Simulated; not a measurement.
# AlGaN2: the cost of one run

Method: DFT PBE, scalar-relativistic, plane waves, PAW.

1 further run of the same task is left out (it didn't finish).

## Step 1: Starting point

Symmetry: P-4m2, No. 115, tetragonal system. Conventional cell: a = 3.141 Å, b = 3.141 Å, c = 4.424 Å, α = 90.00°, β = 90.00°, γ = 90.00°. Al (site symmetry -4m2) is surrounded by 4 N at 1.89 Å. Ga (site symmetry -4m2) has 4 N at 1.95 Å as nearest neighbours. Around N (site symmetry 2mm) lie 2 Al at 1.89 Å and 2 Ga at 1.95 Å.

Coordinates:

```cif
data_structure
_symmetry_space_group_name_H-M 'P-4m2'
_symmetry_Int_Tables_number 115
_cell_length_a 3.1409
_cell_length_b 3.1409
_cell_length_c 4.4238
_cell_angle_alpha 90.000
_cell_angle_beta 90.000
_cell_angle_gamma 90.000
_cell_volume 43.64
loop_
_atom_site_label
_atom_site_type_symbol
_atom_site_symmetry_multiplicity
_atom_site_Wyckoff_symbol
_atom_site_fract_x
_atom_site_fract_y
_atom_site_fract_z
_atom_site_occupancy
Al1 Al 1 c 0.50000 0.50000 0.50000 1
Ga1 Ga 1 a 0.00000 0.00000 0.00000 1
N1 N 2 g 0.50000 0.00000 0.73826 1
```

The structure comes from the Materials Project (structure only).

## Step 2: A change within the space group

Against the listed cell: strain xx, yy, zz, yz, xz, xy = -3.8, -3.8, +2.2, +0.0, +0.0, +0.0 %; atoms moved by 0.10 Å root mean square, at most 0.14 Å.

Contents of input.yaml:

```yaml
crystal:
  lattice:
    - [3.0227172541, 0.0, 0.0]
    - [0.0, 3.0227172541, 0.0]
    - [0.0, 0.0, 4.5228434331]
  atoms:
    - { symbol: Al, position: [0.5, 0.5, 0.5] }
    - { symbol: Ga, position: [0.0, 0.0, 0.0] }
    - { symbol: "N", position: [0.5, 0.0, 0.7062967863] }
    - { symbol: "N", position: [0.0, 0.5, 0.2937032137] }
basis:
  ecutwfc: 420
kpoints:
  mp_grid: { grid: [10, 10, 6] }
hamiltonian:
  xc: pbe
scf:
  occupations: { method: gaussian, width: 0.02 }
output:
  forces: true
  stress: true
  eigenvalues: true
```

On the command line:

```sh
> dft run input.yaml --threads 1 --pin off --max-ram 1331MiB --backend cpu --events-out ev --progress --plain --runs-dir out
```

What time and memory should one allow on 1 thread of an x86-64 CPU, shared host?

About 12 s, with a peak of 0.38 GiB.
